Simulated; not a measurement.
# CO2: structure and electronic properties, part 2 of 3

Aim: for CO2, relax cell and atoms, compute bands, density of states and charges and locate the band edges and the effective masses.

DFT r2SCAN, scalar-relativistic, plane waves, PAW. The steps go on from the part before.

### 4 Variant: ecutwfc 400 eV, occupations.method tetrahedron, width left out

The input, input.yaml:

```yaml
crystal:
  lattice:
    - [4.3635805232, 0.0, 0.0]
    - [0.0, 4.3635805232, 0.0]
    - [0.0, 0.0, 4.6457402188]
  atoms:
    - { symbol: C, position: [0.5, 0.5, 0.5] }
    - { symbol: C, position: [0.0, 0.0, 0.0] }
    - { symbol: O, position: [0.3119733953, 0.6880266047, 0.5] }
    - { symbol: O, position: [0.6880266047, 0.3119733953, 0.5] }
    - { symbol: O, position: [0.1880266047, 0.1880266047, 0.0] }
    - { symbol: O, position: [0.8119733953, 0.8119733953, 0.0] }
basis:
  ecutwfc: "400 eV"
kpoints:
  mp_grid: { grid: [6, 6, 6] }
hamiltonian:
  xc: r2scan
scf:
  occupations: { method: tetrahedron }
output:
  forces: true
  eigenvalues: true
  stress: true
```

Started as:

```
> dft run input.yaml --threads 1 --pin off --max-ram 2560MiB --backend cpu --events-out ev --progress --plain --runs-dir out
```

What it wrote, cut to the lines that bear on the results:

```text
Warning: output.forces, output.stress, relax.cell or npt_langevin: where a Kohn–Sham band that disperses or a degenerate level is filled in part under the method tetrahedron, the forces or the stress that this run publishes need not agree with its energy (scf.occupations.method in the [...]
Warning: basis.ecutwfc = 400 eV is below the records' recommended 500 eV, and the density's cutoff is lower with it unless basis.ecutrho_ratio is high enough to keep the records' density cutoff: compare with a run at a higher cutoff
Warning: RAYON_NUM_THREADS=1 ignored (pool sized by the plan → 1); use --threads N
[...]
Pseudopotentials: kind: paw
[...]
Free energy (F): -2775.349875 eV
[...]
E sigma→0 (E₀):  -2775.349875 eV
Fermi energy:    -2.475231 eV
[...]
--- Forces (eV/Å), atoms counted from 1 ---
  atom   1  C      0.00000000     0.00000000     0.00000000
  atom   2  C      0.00000000    -0.00000000     0.00000000
  atom   3  O     -0.00897824     0.00897824     0.00000000
  atom   4  O      0.00897824    -0.00897824     0.00000000
  atom   5  O      0.00897824     0.00897824     0.00000000
  atom   6  O     -0.00897824    -0.00897824     0.00000000
[...]
--- Stress (GPa, compression-positive) ---
        0.067375       0.000000       0.000000
        0.000000       0.067375       0.000000
        0.000000       0.000000       0.013685
  P = ⅓ Tr σ = 0.0495 GPa (0.495 kbar)
--- Band table (eV; the first three rows and the last of 40) ---
[... band rows left out ...]
[...]
```

Run time: 5.1 s. Hardware: 1 thread of AMD EPYC 7R13 (Zen 3), shared host; peak memory 0.5 GiB.

| run | ending | energy change | pressure (GPa) | gap (eV) | force (eV/Å) | cycles | time |
| --- | --- | --- | --- | --- | --- | --- | --- |
| step 3 | converged | 0 | 0.0 | 7.29 | 0.00 | - | 53 s |
| variant | converged | +9.7 meV/atom (σ→0) | 0.0 | 7.29 | 0.01 | 7 | 5.1 s |

Changing the cutoff and smearing moves the energy by +9.7 meV/atom (σ→0 values). The log warns that the cutoff is under what these potentials recommend, so the shift holds truncation error. The variant is not converged in its settings.

### 5 Static run: bands, density of states and charges

The input, input.yaml:

```yaml
crystal:
  lattice:
    - [4.3635805232, 0.0, 0.0]
    - [0.0, 4.3635805232, 0.0]
    - [0.0, 0.0, 4.6457402188]
  atoms:
    - { symbol: C, position: [0.5, 0.5, 0.5] }
    - { symbol: C, position: [0.0, 0.0, 0.0] }
    - { symbol: O, position: [0.3119733953, 0.6880266047, 0.5] }
    - { symbol: O, position: [0.6880266047, 0.3119733953, 0.5] }
    - { symbol: O, position: [0.1880266047, 0.1880266047, 0.0] }
    - { symbol: O, position: [0.8119733953, 0.8119733953, 0.0] }
basis:
  ecutwfc: 500
kpoints:
  mp_grid: { grid: [6, 6, 6] }
  band_path:
    path:
      - [[0.0, 0.0, 0.0], [0.0, 0.5, 0.0], [0.5, 0.5, 0.0], [0.0, 0.0, 0.0], [0.0, 0.0, 0.5], [0.0, 0.5, 0.5], [0.5, 0.5, 0.5], [0.0, 0.0, 0.5]]
      - [[0.0, 0.5, 0.0], [0.0, 0.5, 0.5]]
      - [[0.5, 0.5, 0.0], [0.5, 0.5, 0.5]]
    npoints: 14
hamiltonian:
  xc: r2scan
scf:
  occupations: { method: gaussian, width: 0.02 }
  n_extra_bands: 15
output:
  forces: true
  stress: true
  eigenvalues: true
  populations: true
  dos: { projected: true, de: 0.02, nscf_kmesh: { grid: [9, 9, 9] } }
  bader: true
```

Started as:

```
> dft run input.yaml --threads 1 --pin off --max-ram 2560MiB --backend cpu --events-out ev --progress --plain --runs-dir out
```

What it wrote:

```text
Warning: RAYON_NUM_THREADS=1 ignored (pool sized by the plan → 1); use --threads N
scf.n_extra_bands = 15 over 16 filled bands (N_el = 32.0): the run solves 31 bands
[... 10 set-up lines as earlier in the session ...]
Crystal: 6 atoms, lattice volume = 88.459 Å³
Basis set: ecut = 500 eV, 2249 PW (Γ), exchange–correlation on 128×128×144 points (64 copies of the dense FFT grid, shifted against one another)
Bands: 31, of which v1, the nominal top of the filled ones, is band 16 counted from 1 (15 counted from 0)
[... 1 set-up line as earlier in the session ...]
Space group: P42/mnm (ITA 136), of the structure as read, at distance tolerance 4.5e-5 Å
k-points: 40 of 216
[... 10 set-up lines as earlier in the session ...]
SCF iter   1: F=—  HF=-2775.373754 eV  |F-HF|=—  |Δ(HF+E_count)|=         —  Δρ=8.89e-3  dr2=4.98e-2  dr2_τ=1.02e0  ethr=1.77e-3  ⟨swp⟩=6.0  Hψ=6231  notcnv=0  defer=30
preconditioner: auto → Resta (q_TF=auto, 2.303 Å⁻¹)  ε∞=2.1  [insulator: Δε(μ)=7.316 eV  Ē_g=21.673 eV  σ=0.020 eV  W_gap=1.00  n_scr=18 (ndim 8)  ℏωp=22.3 eV  f_vac=0.182  D(μ)=0.00/eV (n_scr^D=0)  ε∞_Penn≈2.1]
SCF iter   2: F=—  HF=-2775.411397 eV  |F-HF|=—  |Δ(HF+E_count)|=   3.76e-2  Δρ=4.53e-3  dr2=5.46e-3  dr2_τ=2.32e-3  ethr=1.56e-4  ⟨swp⟩=2.0  Hψ=2415  notcnv=0  defer=363
SCF iter   3: F=—  HF=-2775.408450 eV  |F-HF|=—  |Δ(HF+E_count)|=   2.95e-3  Δρ=1.57e-3  dr2=1.11e-3  dr2_τ=2.19e-4  ethr=1.71e-5  ⟨swp⟩=2.1  Hψ=1626  notcnv=0  defer=363
SCF iter   4: F=—  HF=-2775.407939 eV  |F-HF|=—  |Δ(HF+E_count)|=   5.11e-4  Δρ=3.69e-4  dr2=4.88e-5  dr2_τ=9.16e-6  ethr=3.48e-6  ⟨swp⟩=2.8  Hψ=1526  notcnv=0  defer=363
SCF iter   5: F=—  HF=-2775.407939 eV  |F-HF|=—  |Δ(HF+E_count)|=   4.24e-7  Δρ=5.42e-5  dr2=2.02e-6  dr2_τ=4.57e-7  ethr=1.53e-7  ⟨swp⟩=2.6  Hψ=1578  notcnv=0  defer=363
SCF iter   6: F=—  HF=-2775.407940 eV  |F-HF|=—  |Δ(HF+E_count)|=   1.36e-6  Δρ=1.47e-5  dr2=1.65e-7  dr2_τ=8.23e-9  ethr=6.31e-9  ⟨swp⟩=2.5  Hψ=1514  notcnv=0  defer=363
SCF iter   7: F=-2775.407941 eV  HF=-2775.407941 eV  |F-HF|=1.02e-9  |Δ(HF+E_count)|=   2.19e-7  Δρ=2.66e-6  dr2=2.67e-9  dr2_τ=6.91e-10  ethr=3.13e-10  ⟨swp⟩=11.7  Hψ=7263  notcnv=0
SCF 1 converged in 7 iterations: F = -2775.407941 eV  dr2 = 2.67e-9
NSCF: frozen V_eff on 129 k-points
NSCF: frozen V_eff on 75 k-points
SCF converged after 7 iterations
Free energy (F): -2775.407941 eV
Harris-Foulkes:  -2775.407941 eV  (|F-HF|=1.02e-9)
Internal energy: -2775.407941 eV  (E = F + TS)
E sigma→0 (E₀):  -2775.407941 eV
Fermi energy:    1.169805 eV
--- Per-component energies (eV) ---
  E_band       = -324.754471
  E_kinetic    = 874.070904
  E_local      = -2406.590375  (includes V_loc(G=0)·N_el)
  E_nonlocal   = 247.354116
  E_hartree    = 815.000314
  E_xc         = -378.719638
  E_vxc        = -544.743227  (∫ρ·V_xc dr)
  E_paw        = -842.668993  (= ΣΔE_a)
  E_vpaw       = -162.685275  (= ΣTr[D̂ρ^β])
  E_aug_tail   = 0.004143  (compensation charges beyond the density's cutoff)
  E_vtau       = 37.835163  (kinetic-family band-sum trace: ∫τ·v_τ [+ j·A + Jᵃ·Aᵃ] dr)
  E_ewald      = -1083.681101
  E_core_change = -0.177311  (= ΣΔE_core)
  E_smearing   = -0.000000  (= −TS)
  E_closure    = -0.000000  (closes the sum)
  Σ components = -2775.407941   (vs F -2775.407941, Δ=0.00e0)
--- Forces (eV/Å), atoms counted from 1 ---
  atom   1  C      0.00000000     0.00000000     0.00000000
  atom   2  C      0.00000000    -0.00000000     0.00000000
  atom   3  O     -0.00043936     0.00043936     0.00000000
  atom   4  O      0.00043936    -0.00043936     0.00000000
  atom   5  O      0.00043936     0.00043936     0.00000000
  atom   6  O     -0.00043936    -0.00043936     0.00000000
  max |Σ_I F_I| component: 2.08e-17 eV/Å
--- Stress (GPa, compression-positive) ---
       -0.000354       0.000000       0.000000
        0.000000      -0.000354       0.000000
        0.000000       0.000000      -0.010216
  P = ⅓ Tr σ = -0.0036 GPa (-0.036 kbar)
--- Band table (eV; the first three rows and the last of 40) ---
  k-point 0: bands = ["-24.3084", "-24.0508", "-23.0519", "-23.0519", "-8.3179", "-7.9854", "-7.2364", "-6.9023", "-6.9023", "-6.1395", "-6.1395", "-6.0364", "-3.6605", "-2.8567", "-2.8567", "-2.8444", "4.8140", "5.9996", "6.4123", "6.4123", "7.5133", "9.2840", "11.3880", "13.9654", "14.1634", "14.5220", "15.2546", "15.2546", "15.6187", "17.3927", "17.3927"]
  k-point 1: bands = ["-24.2911", "-24.0680", "-23.0517", "-23.0517", "-8.3320", "-8.0343", "-7.1327", "-6.8669", "-6.8669", "-6.1852", "-6.1852", "-6.1055", "-3.6091", "-2.9026", "-2.8589", "-2.8589", "5.0485", "6.1050", "6.4449", "6.4449", "7.3333", "8.9884", "11.6306", "14.0453", "14.4554", "14.5480", "15.4162", "15.4162", "15.4462", "17.1834", "17.1834"]
  k-point 2: bands = ["-24.2439", "-24.1150", "-23.0512", "-23.0512", "-8.3314", "-8.1507", "-6.8801", "-6.7774", "-6.7774", "-6.2985", "-6.2954", "-6.2954", "-3.4665", "-3.0589", "-2.8634", "-2.8634", "5.6544", "6.4565", "6.5097", "6.5097", "6.8948", "8.1632", "12.4834", "14.1240", "14.6377", "15.0408", "15.1082", "15.8428", "15.8428", "16.8026", "16.8026"]
  k-point 39: bands = ["-24.1232", "-24.1232", "-23.1043", "-23.1043", "-8.2860", "-8.2860", "-6.9521", "-6.9521", "-6.8628", "-6.8628", "-6.3913", "-6.3913", "-2.8887", "-2.8887", "-2.4744", "-2.4744", "6.1834", "6.1834", "6.7828", "6.7828", "9.7096", "9.7096", "11.5106", "11.5106", "11.8214", "11.8214", "12.4248", "12.4248", "17.6381", "17.6381", "19.6464"]
--- Löwdin populations: 6 sites ---
  site symbol       q [e]
     0      C      3.1807
     1      C      3.1807
     2      O      6.2948
     3      O      6.2948
     4      O      6.2948
     5      O      6.2948
  spilling = 0.014358 (of n_electrons = 32.000000)
--- Bader charges: 6 sites ---
  site symbol  charge [e]  shift [e]
     0      C      2.3874     0.0100
     1      C      2.3874     0.0100
     2      O     -1.1937     0.0050
     3      O     -1.1937     0.0050
     4      O     -1.1937     0.0050
     5      O     -1.1937     0.0050
  estimated error of the sums over rays = 3.3e-4 e
```

Run time: 89 s. Hardware: 1 thread of AMD EPYC 7R13 (Zen 3), shared host; peak memory 0.63 GiB.

By site:

| atom | Löwdin electrons | Bader charge (e) | Bader volume (Å³) |
| --- | --- | --- | --- |
| C1 | 3.18 | +2.39 | 4.6 |
| C2 | 3.18 | +2.39 | 4.6 |
| O3 | 6.29 | -1.19 | 19.4 |
| O4 | 6.29 | -1.19 | 19.4 |
| O5 | 6.29 | -1.19 | 19.4 |
| O6 | 6.29 | -1.19 | 19.4 |

The Löwdin counts miss 0.46 of the 32 electrons, which the atomic orbitals do not span, so they are no charges.

From bands.tsv, the levels nearest the gap at the path's corners, in eV from the valence-band top:

```tsv
point	band 13	band 14	band 15	band 16	band 17	band 18	band 19	band 20
Γ	-1.19	-0.38	-0.38	-0.37	7.29	8.47	8.89	8.89
X	-0.42	-0.42	-0.39	-0.39	9.00	9.00	9.15	9.15
M	-0.53	-0.53	0.00	0.00	9.20	9.20	9.25	9.25
Γ	-1.19	-0.38	-0.38	-0.37	7.29	8.47	8.89	8.89
Z	-0.79	-0.79	-0.39	-0.39	8.81	8.81	9.02	9.02
R	-0.74	-0.74	-0.19	-0.19	8.87	8.87	9.40	9.40
A	-0.42	-0.42	0.00	0.00	8.66	8.66	9.26	9.26
Z	-0.79	-0.79	-0.39	-0.39	8.81	8.81	9.02	9.02
X	-0.42	-0.42	-0.39	-0.39	9.00	9.00	9.15	9.15
R	-0.74	-0.74	-0.19	-0.19	8.87	8.87	9.40	9.40
M	-0.53	-0.53	0.00	0.00	9.20	9.20	9.25	9.25
A	-0.42	-0.42	0.00	0.00	8.66	8.66	9.26	9.26
```

Highest filled and lowest empty level along the path:

```
distance (1/Å)  highest filled (eV)  lowest empty (eV)
          0.00                -0.37               7.29
          0.21                -0.34               7.53
          0.41                -0.30               8.21
          0.62                -0.35               8.94
          0.82                -0.40               9.01
          1.03                -0.25               9.07
          1.23                -0.08               9.19
          1.44                 0.00               9.20
          1.73                -0.07               9.05
          2.02                -0.23               8.29
          2.31                -0.35               7.41
          2.55                -0.38               7.33
          2.75                -0.39               7.67
          2.94                -0.39               8.23
          3.13                -0.39               8.81
          3.34                -0.39               8.88
          3.55                -0.31               8.89
          3.75                -0.20               8.88
          3.96                -0.18               8.86
          4.16                -0.14               8.76
          4.37                -0.05               8.68
          4.57                 0.00               8.66
          4.87                -0.07               8.70
          5.16                -0.24               8.78
          5.45                -0.37               8.81
          5.64                -0.37               9.00
          5.83                -0.28               8.98
          6.03                -0.21               8.91
          6.22                -0.19               8.88
          6.37                 0.00               9.15
          6.56                 0.00               8.93
          6.75                 0.00               8.73
          6.94                 0.00               8.66
```

States per cell in windows of 1 eV, from dos.tsv and pdos.tsv (zero at the valence-band top):

| from | to | total | C 2s | C 2p | O 2s | O 2p |
| --- | --- | --- | --- | --- | --- | --- |
| -5 | -4 | 7.27 | 0.01 | 1.77 | 0.66 | 4.68 |
| -4 | -3 | 4.72 | 0.00 | 1.43 | 0.25 | 2.94 |
| -3 | -2 | 0.00 | 0.00 | 0.00 | 0.00 | 0.00 |
| -2 | -1 | 0.08 | 0.00 | 0.00 | 0.00 | 0.08 |
| -1 | 0 | 7.92 | 0.00 | 0.01 | 0.00 | 7.85 |
| 0 | 1 | 0.00 | 0.00 | 0.00 | 0.00 | 0.00 |
| 1 | 2 | 0.00 | 0.00 | 0.00 | 0.00 | 0.00 |
| 2 | 3 | 0.00 | 0.00 | 0.00 | 0.00 | 0.00 |
| 3 | 4 | 0.00 | 0.00 | 0.00 | 0.00 | 0.00 |
| 4 | 5 | 0.00 | 0.00 | 0.00 | 0.00 | 0.00 |
| 5 | 6 | 0.00 | 0.00 | 0.00 | 0.00 | 0.00 |
| 6 | 7 | 0.00 | 0.00 | 0.00 | 0.00 | 0.00 |
| 7 | 8 | 0.14 | 0.06 | 0.00 | 0.01 | 0.01 |
| 8 | 9 | 4.01 | 0.29 | 1.89 | 0.06 | 1.40 |
| 9 | 10 | 5.11 | 0.23 | 2.51 | 0.06 | 1.89 |
| 10 | 11 | 1.30 | 0.44 | 0.13 | 0.08 | 0.18 |

A further 12 or so states lie below the table's range.

### 6 Seeking the band edges over the whole zone

The input, input.yaml:

```yaml
crystal:
  lattice:
    - [4.3635805232, 0.0, 0.0]
    - [0.0, 4.3635805232, 0.0]
    - [0.0, 0.0, 4.6457402188]
  atoms:
    - { symbol: C, position: [0.5, 0.5, 0.5] }
    - { symbol: C, position: [0.0, 0.0, 0.0] }
    - { symbol: O, position: [0.3119733953, 0.6880266047, 0.5] }
    - { symbol: O, position: [0.6880266047, 0.3119733953, 0.5] }
    - { symbol: O, position: [0.1880266047, 0.1880266047, 0.0] }
    - { symbol: O, position: [0.8119733953, 0.8119733953, 0.0] }
basis:
  ecutwfc: 500
kpoints:
  mp_grid: { grid: [6, 6, 6] }
  band_path: { path: [VBM, CBM], npoints: 2 }
hamiltonian:
  xc: r2scan
scf:
  occupations: { method: gaussian, width: 0.02 }
output:
  forces: false
  stress: false
  eigenvalues: true
checkpoint:
  read: start.run
  write: ck
  compress: false
  write_wavefunctions: false
  write_every: 100000
```

Started as:

```
> dft run input.yaml --threads 1 --pin off --max-ram 2560MiB --backend cpu --events-out ev --progress --plain --runs-dir out
```

What it wrote, cut to the lines that bear on the results:

```text
[...]
SCF converged after 2 iterations
Free energy (F): -2775.407941 eV
[...]
E sigma→0 (E₀):  -2775.407941 eV
Fermi energy:    1.169811 eV
[...]
--- Band table (eV; the first three rows and the last of 40) ---
  k-point 0: bands = ["-24.3084", "-24.0508", "-23.0519", "-23.0519", "-8.3179", "-7.9854", "-7.2364", "-6.9023", "-6.9023", "-6.1395", "-6.1395", "-6.0364", "-3.6605", "-2.8567", "-2.8567", "-2.8444", "4.8140", "5.9996", "6.4123", "6.4123", "7.5133", "9.2840"]
[...]
```

Wall time 15 s (1 thread of AMD EPYC 7R13 (Zen 3), shared host); peak memory 0.5 GiB.

start.run is the saved state of the run that this one goes on from.

### 7 Eigenvalues a small step from each edge

Edit input.yaml of step 6 so:

```diff
@@ -16,3 +16,2 @@
   mp_grid: { grid: [6, 6, 6] }
-  band_path: { path: [VBM, CBM], npoints: 2 }
 hamiltonian:
@@ -25,2 +24,35 @@
   eigenvalues: true
+  eigenstates:
+    kpoints:
+      - [0.5, 0.5, 0.5]
+      - [0.513889708, 0.5, 0.5]
+      - [0.486110292, 0.5, 0.5]
+      - [0.5, 0.513889708, 0.5]
+      - [0.5, 0.486110292, 0.5]
+      - [0.5, 0.5, 0.51478785]
+      - [0.5, 0.5, 0.48521215]
+      - [0.509821507, 0.509821507, 0.5]
+      - [0.490178493, 0.490178493, 0.5]
+      - [0.509821507, 0.5, 0.510456589]
+      - [0.490178493, 0.5, 0.489543411]
+      - [0.5, 0.509821507, 0.510456589]
+      - [0.5, 0.490178493, 0.489543411]
+      - [0.508019227, 0.508019227, 0.508537769]
+      - [0.491980773, 0.491980773, 0.491462231]
+      - [0.0, 0.0, 0.0]
+      - [0.013889708, 0.0, 0.0]
+      - [-0.013889708, 0.0, 0.0]
+      - [0.0, 0.013889708, 0.0]
+      - [0.0, -0.013889708, 0.0]
+      - [0.0, 0.0, 0.01478785]
+      - [0.0, 0.0, -0.01478785]
+      - [0.009821507, 0.009821507, 0.0]
+      - [-0.009821507, -0.009821507, 0.0]
+      - [0.009821507, 0.0, 0.010456589]
+      - [-0.009821507, 0.0, -0.010456589]
+      - [0.0, 0.009821507, 0.010456589]
+      - [0.0, -0.009821507, -0.010456589]
+      - [0.008019227, 0.008019227, 0.008537769]
+      - [-0.008019227, -0.008019227, -0.008537769]
+    e_range: [-8.788472, 8.788472]
 checkpoint:
```

Started as:

```
> dft run input.yaml --threads 1 --pin off --max-ram 2560MiB --backend cpu --events-out ev --progress --plain --runs-dir out
```

What it wrote:

```text
Warning: RAYON_NUM_THREADS=1 ignored (pool sized by the plan → 1); use --threads N
[... 10 set-up lines as earlier in the session ...]
Crystal: 6 atoms, lattice volume = 88.459 Å³
Basis set: ecut = 500 eV, 2249 PW (Γ), exchange–correlation on 128×128×144 points (64 copies of the dense FFT grid, shifted against one another)
Bands: 22, of which v1, the nominal top of the filled ones, is band 16 counted from 1 (15 counted from 0)
[... 2 set-up lines as earlier in the session ...]
k-points: 40 of 216
[... 7 set-up lines as earlier in the session ...]
Initial density: read from a saved state, or passed on in memory by an earlier SCF of this step, an earlier step, the calling program or the single point that the run made first
Stability of the state it starts from, as read at its close in the unpolarized treatment: not read negative (Ritz values of 1 − χ₀K, real part plus size of imaginary part, from 0.95 to 1.3, by its mixing steps under the symmetry group of the SCF that read it)
[... 2 set-up lines as earlier in the session ...]
iter 1 solved again at ethr=2.13e-7 eV; its pass at ethr=3.10e-3 eV (dr2=6.81e-5 eV) is discarded
SCF iter   1: F=—  HF=-2775.407941 eV  |F-HF|=—  |Δ(HF+E_count)|=         —  Δρ=2.28e-6  dr2=1.75e-9  dr2_τ=5.34e-10  ethr=2.13e-7  ⟨swp⟩=3.7  Hψ=7067  notcnv=0
eigensolver tolerance schedule: the retry pair's looser diagonalisation over-reported the residual by 38978.30 of it (diagonalisation noise at an unbounded share of the residual, at the tolerance the schedule requests for it); recorded, not acted on — ethr = c·dr2/N_el stays at c = 1.0e-1
preconditioner: auto → Resta (q_TF=auto, 2.303 Å⁻¹)  ε∞=2.7  [insulator: Δε(μ)=7.288 eV  Ē_g=17.189 eV  σ=0.020 eV  W_gap=1.00  n_scr=18 (ndim 8)  ℏωp=22.3 eV  f_vac=0.179  D(μ)=0.00/eV (n_scr^D=0)  ε∞_Penn≈2.7]
SCF iter   2: F=-2775.407941 eV  HF=-2775.407941 eV  |F-HF|=3.62e-10  |Δ(HF+E_count)|=   1.12e-8  Δρ=1.64e-6  dr2=1.10e-9  dr2_τ=1.15e-10  ethr=5.46e-12  ⟨swp⟩=6.3  Hψ=3421  notcnv=0
SCF 1 converged in 2 iterations: F = -2775.407941 eV  dr2 = 1.10e-9
NSCF: frozen V_eff on 30 k-points
SCF converged after 2 iterations
Free energy (F): -2775.407941 eV
Harris-Foulkes:  -2775.407941 eV  (|F-HF|=3.62e-10)
Internal energy: -2775.407941 eV  (E = F + TS)
E sigma→0 (E₀):  -2775.407941 eV
Fermi energy:    1.169811 eV
--- Per-component energies (eV) ---
  E_band       = -324.754389
  E_kinetic    = 874.070864
  E_local      = -2406.590271  (includes V_loc(G=0)·N_el)
  E_nonlocal   = 247.354083
  E_hartree    = 815.000271
  E_xc         = -378.719626
  E_vxc        = -544.743211  (∫ρ·V_xc dr)
  E_paw        = -842.668991  (= ΣΔE_a)
  E_vpaw       = -162.685270  (= ΣTr[D̂ρ^β])
  E_aug_tail   = 0.004143  (compensation charges beyond the density's cutoff)
  E_vtau       = 37.835162  (kinetic-family band-sum trace: ∫τ·v_τ [+ j·A + Jᵃ·Aᵃ] dr)
  E_ewald      = -1083.681101
  E_core_change = -0.177311  (= ΣΔE_core)
  E_smearing   = -0.000000  (= −TS)
  E_closure    = 0.000000  (closes the sum)
  Σ components = -2775.407941   (vs F -2775.407941, Δ=0.00e0)
--- Band table (eV; the first three rows and the last of 40) ---
  k-point 0: bands = ["-24.3084", "-24.0508", "-23.0519", "-23.0519", "-8.3179", "-7.9854", "-7.2364", "-6.9023", "-6.9023", "-6.1395", "-6.1395", "-6.0364", "-3.6605", "-2.8567", "-2.8567", "-2.8444", "4.8140", "5.9996", "6.4123", "6.4123", "7.5133", "9.2840"]
  k-point 1: bands = ["-24.2911", "-24.0680", "-23.0517", "-23.0517", "-8.3320", "-8.0343", "-7.1327", "-6.8669", "-6.8669", "-6.1852", "-6.1852", "-6.1055", "-3.6091", "-2.9026", "-2.8589", "-2.8589", "5.0485", "6.1050", "6.4449", "6.4449", "7.3333", "8.9884"]
  k-point 2: bands = ["-24.2439", "-24.1150", "-23.0512", "-23.0512", "-8.3314", "-8.1507", "-6.8801", "-6.7774", "-6.7774", "-6.2985", "-6.2954", "-6.2954", "-3.4665", "-3.0589", "-2.8634", "-2.8634", "5.6544", "6.4565", "6.5097", "6.5097", "6.8948", "8.1632"]
  k-point 39: bands = ["-24.1232", "-24.1232", "-23.1043", "-23.1043", "-8.2860", "-8.2860", "-6.9521", "-6.9521", "-6.8627", "-6.8627", "-6.3913", "-6.3913", "-2.8887", "-2.8887", "-2.4744", "-2.4744", "6.1834", "6.1834", "6.7828", "6.7828", "9.7096", "9.7096"]
```

Run time: 9.8 s. Hardware: 1 thread of AMD EPYC 7R13 (Zen 3), shared host; peak memory 0.5 GiB.

The search puts the valence top at k = (0.500, 0.500, 0.500) and the conduction bottom at (0.000, 0.000, 0.000), 7.29 eV apart.

Effective masses from the curvature, by central differences over 0.02 1/Å, in electron masses along Cartesian directions (n/a: flat, of the wrong sign, or not an extremum):

```csv
carrier,band,x,y,z,[110],[101],[011],[111]
hole,16,2.72,2.72,n/a,4.10,5.40,5.40,6.17
hole,15,2.72,2.72,n/a,2.03,5.40,5.40,3.03
electron,17,0.66,0.66,0.79,0.66,0.72,0.72,0.70
```

(Continued in part 3 of 3.)
